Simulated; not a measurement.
## InPt under changes of volume

One of the cells (18.774 Å³/atom); the others are scaled copies at fixed shape and fractional positions:

```
Pt In
1.0
     1.58244    0.91362    4.32863
    -1.58244    0.91362    4.32863
     0.00000   -1.82725    4.32863
Pt In
1 1
Direct
  0.00000 0.00000 0.00000
  0.50000 0.50000 0.50000
```

The cell comes from a database or a generator and needn't be the stable form of this composition.

| Property | Result |
| --- | --- |
| Program | unnamed code |
| Functional | r2SCAN |
| Potentials or basis | all-electron LAPW, scalar-relativistic |
| Cutoff | 254 eV (chosen from the basis error) |
| Basis error allowed | 0.001 eV/atom |
| k mesh | 10 × 10 × 10 |
| Occupations | fermi-dirac, width 0.05 eV |
| Spin | no spin polarisation |

```csv
volume (Å³/atom),energy over the lowest point (meV/atom),pressure (GPa)
17.648,?,?
18.023,0.00,1.4
18.399,0.57,-1.7
18.774,7.83,-4.4
19.150,20.96,-6.7
19.525,39.22,-8.7
19.901,61.96,-10.5
```

Q: What does the run at 17.648 Å³/atom give?

A: Energy over the lowest point 7.10 meV/atom; pressure 4.8 GPa.

Worked out: A Birch-Murnaghan fit of order 3 (a polynomial in V^(-2/3)) to the other rows has its minimum at 18.18 Å³/atom with B0 = V·E''(V) = 149 GPa and B' = 5.5 at fixed shape and positions, which overstates the stiffness. It gives 7.09 meV/atom at 17.648 Å³/atom, against the run's 7.10, and -dE/dV = 4.8 GPa, against 4.8.

Energies are extrapolated to zero smearing.

Timing: 7 timed runs behind this (r2SCAN single point; inputs of 2 atoms) took 70 to 93 s of wall time each (median 77 s), on one thread of Intel Xeon Platinum 8259CL (Skylake/Cascade Lake). Launch command: `dft run input.yaml --threads 1 --pin off --max-ram 3072MiB --backend cpu --events-out ev --progress --plain --runs-dir out`. The hosts were shared, so the times are rough. The program was a development build.
